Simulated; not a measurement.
# C₂H₆ClNOW: single points with varied inputs, part 2 of 2

Gaussian basis; the settings change from run to run. The steps go on from the part before.

## Step 8: B97M-V/def2-TZVP

This run has charge +1, multiplicity 2.

Input file in.yaml:

```yaml
crystal:
  periodic: [false, false, false]
  atoms:
    - {symbol: C, position_ang: [-2.053213, 0.646048, -0.666620]}
    - {symbol: N, position_ang: [-0.878351, 0.410947, 0.090919]}
    - {symbol: W, position_ang: [0.813238, 0.576486, 0.466582]}
    - {symbol: C, position_ang: [1.541589, -1.392494, 0.245605]}
    - {symbol: O, position_ang: [1.561908, 1.476592, -0.768085]}
    - {symbol: Cl, position_ang: [1.127105, 1.409851, 2.574580]}
    - {symbol: H, position_ang: [-2.503312, -0.308662, -0.957529]}
    - {symbol: H, position_ang: [-1.840779, 1.221539, -1.574401]}
    - {symbol: H, position_ang: [-2.788678, 1.191640, -0.066936]}
    - {symbol: H, position_ang: [1.340277, -1.803385, -0.745116]}
    - {symbol: H, position_ang: [2.623795, -1.394975, 0.412455]}
    - {symbol: H, position_ang: [1.056410, -2.033606, 0.988544]}
basis:
  gaussian: {orbitals: def2-TZVP}
total_charge: 1
magnetization: {spin_polarized: true, initial_magnetization: 1}
hamiltonian: {xc: {name: B97M-V}}
output: {forces: true}
```

Run with:

```sh
$ dft run in.yaml --threads 4 --pin off --events-out ev --progress --plain --max-ram 11315MiB
```

Log (excerpt; [...] marks lines left out):

```text
Functional definition: B97M-V
  name "B97M-V"
  cite "Mardirossian & Head-Gordon, J. Chem. Phys. 142, 074111 (2015) doi:10.1063/1.4907719"
  cite "Becke, J. Chem. Phys. 107, 8554 (1997) doi:10.1063/1.475007"
  cite "Vydrov & Van Voorhis, J. Chem. Phys. 133, 244103 (2010) doi:10.1063/1.3521275"
  # Of w^i u^j: cxij and so on, Table III.
[...]
  gx(w, u) = cx00 + cx01*u + cx02*u^2 + (cx10 + cx11*u)*w
  gss(w, u) = css00 + css02*u^2 + css10*w + (css32*w^3 + css42*w^4)*u^2
  gos(w, u) = cos00 + cos01*u + cos03*u^3 + cos10*w + cos32*w^3*u^2
[...]
      + integral(e_c_pw_mod_opposite_spin*gos(b97_w_opposite, b97_u_opposite)) + vv10(b, c)
1510 factors; their error is unknown
[...]
mean field -20050.86376275 eV, -736.8556523176 hartree, gradient 1.8e-5 eV, S^2 0.761762; 5 other end points of the search recorded, 0 dependent functions left out
[...]
Atom 2 at     0.813238     0.576486     0.466582 Å, force     4.639923     0.586670     2.207162 eV/Å
Atom 3 at     1.541589    -1.392494     0.245605 Å, force    -0.159341     0.169301     0.036822 eV/Å
Atom 4 at     1.561908     1.476592    -0.768085 Å, force    -0.582334    -0.455892     0.187658 eV/Å
Atom 5 at     1.127105     1.409851     2.574580 Å, force    -0.084787    -0.438933    -0.864887 eV/Å
Atom 6 at    -2.503312    -0.308662    -0.957529 Å, force     0.167559     0.183515    -0.041729 eV/Å
Atom 7 at    -1.840779     1.221539    -1.574401 Å, force     0.245543     0.167437     0.144205 eV/Å
Atom 8 at    -2.788678     1.191640    -0.066936 Å, force     0.169098     0.231320    -0.113069 eV/Å
Atom 9 at     1.340277    -1.803385    -0.745116 Å, force     0.022038     0.073547     0.085121 eV/Å
Atom 10 at     2.623795    -1.394975     0.412455 Å, force    -0.110078     0.129446    -0.008992 eV/Å
Atom 11 at     1.056410    -2.033606     0.988544 Å, force     0.034517     0.097864    -0.067046 eV/Å
Dipole moment:    -0.882774    -0.414353    -0.263289 e Å
```

Run time: 46 s. Hardware: 4 threads of Arm Neoverse V2, shared host; peak memory 0.76 GiB.

Largest force 5.172 eV/Å, ⟨S²⟩ 0.762.

## Step 9: B2PLYP/def2-TZVPP

Set apart from the defaults: a point charge of -1.00 e beside it.

Edit in.yaml of step 8 so:

```diff
@@ -16,6 +16,4 @@
 basis:
-  gaussian: {orbitals: def2-TZVP}
-total_charge: 1
-magnetization: {spin_polarized: true, initial_magnetization: 1}
-hamiltonian: {xc: {name: B97M-V}}
+  gaussian: {orbitals: def2-TZVPP, point_charges: [{charge: -1.00, position_ang: [5.402, -0.431, 0.247]}]}
+hamiltonian: {xc: {name: B2PLYP}}
 output: {forces: true}
```

Same command.

Log (excerpt; [...] marks lines left out):

```text
Functional definition: B2PLYP
  name "B2PLYP"
  cite "Grimme, J. Chem. Phys. 124, 034108 (2006) doi:10.1063/1.2148954"
  cite "Becke, Phys. Rev. A 38, 3098 (1988) doi:10.1103/PhysRevA.38.3098"
  cite "Lee, Yang & Parr, Phys. Rev. B 37, 785 (1988) doi:10.1103/PhysRevB.37.785"
[...]
1868 factors; integrals over basis functions are off by at most 1.0e-3 eV
[...]
mean field -20039.96458534 eV, -736.4551149352 hartree, gradient 2.1e-6 eV, S^2 0.000000; 0 other end points of the search recorded, 0 dependent functions left out
9 core orbitals not correlated: weight in the atoms' cores, before any rotation towards them, 1.000 or more for the frozen orbitals, at most 0.000 for the correlated occupied ones
reference -20039.96479387 eV, -736.4551225987 hartree; 23, 23 occupied and 274, 274 virtual orbitals, 1868 factors
second order -50.97943603 eV of doubles, -0.00000000 eV of singles
[...]
Atom 2 at     0.813238     0.576486     0.466582 Å, force     1.321566    -0.582227     0.778939 eV/Å
Atom 3 at     1.541589    -1.392494     0.245605 Å, force     0.077443    -0.321066    -0.054501 eV/Å
Atom 4 at     1.561908     1.476592    -0.768085 Å, force     0.190552     0.602113    -0.819919 eV/Å
Atom 5 at     1.127105     1.409851     2.574580 Å, force    -0.033883     0.204464     0.412845 eV/Å
Atom 6 at    -2.503312    -0.308662    -0.957529 Å, force     0.013015     0.090857    -0.008499 eV/Å
Atom 7 at    -1.840779     1.221539    -1.574401 Å, force    -0.037212    -0.033134     0.050663 eV/Å
Atom 8 at    -2.788678     1.191640    -0.066936 Å, force     0.030806    -0.025121    -0.075890 eV/Å
Atom 9 at     1.340277    -1.803385    -0.745116 Å, force     0.021244     0.010274     0.061278 eV/Å
Atom 10 at     2.623795    -1.394975     0.412455 Å, force     0.106899     0.201045    -0.069079 eV/Å
Atom 11 at     1.056410    -2.033606     0.988544 Å, force    -0.052852     0.050219    -0.039689 eV/Å
Dipole moment:     0.103221    -0.431204    -0.122675 e Å
```

It took 36 s on 4 threads of Arm Neoverse V2, shared host; peak memory 1.1 GiB.

Largest force 1.641 eV/Å, dipole 2.21 D.

## Step 10: The runs in one table

```
               level  charge  multiplicity               geometry  functions  energy (eV)     time
       MP2/def2-SVPD       0             3                relaxed        193   -20008.119     48 s
B2GP-PLYP/def2-TZVPD       0             1                 shaken        294   -20046.189  2.4 min
   BHLYP/def2-mTZVPP       0             1                relaxed        179   -20055.223     15 s
 r2SCANh/def2-mTZVPP       0             3                 shaken        179   -20054.165     52 s
  PBE0-DH/def2-TZVPP       0             1  relaxed, point charge        306   -20051.601     46 s
  B3LYP5/def2-mTZVPP       0             1                 scaled        179   -20053.588    4.6 s
    B97M-V/def2-TZVP       1             2                relaxed        237   -20050.864     46 s
   B2PLYP/def2-TZVPP       0             1  relaxed, point charge        306   -20053.729     36 s
```

## Step 11: Summary of results

This closing draws on all 2 parts.

| quantity | value |
| --- | --- |
| runs | 8 |
| quickest | B3LYP5/def2-mTZVPP, 4.6 s |
| slowest | B2GP-PLYP/def2-TZVPD, 2.4 min |

In words: The runs differ in state or geometry as well as level, so their energies can't be set against each other. Run time spans a factor of 32, from B3LYP5/def2-mTZVPP to B2GP-PLYP/def2-TZVPD. The jobs differ in tasks and options as well as level. At the PBE0-D4/def2-TZVP geometry and in the same state, the sound runs without point charges leave forces up to 0.62 eV/Å (BHLYP/def2-mTZVPP), against 18.8 eV/Å where the atoms were moved.
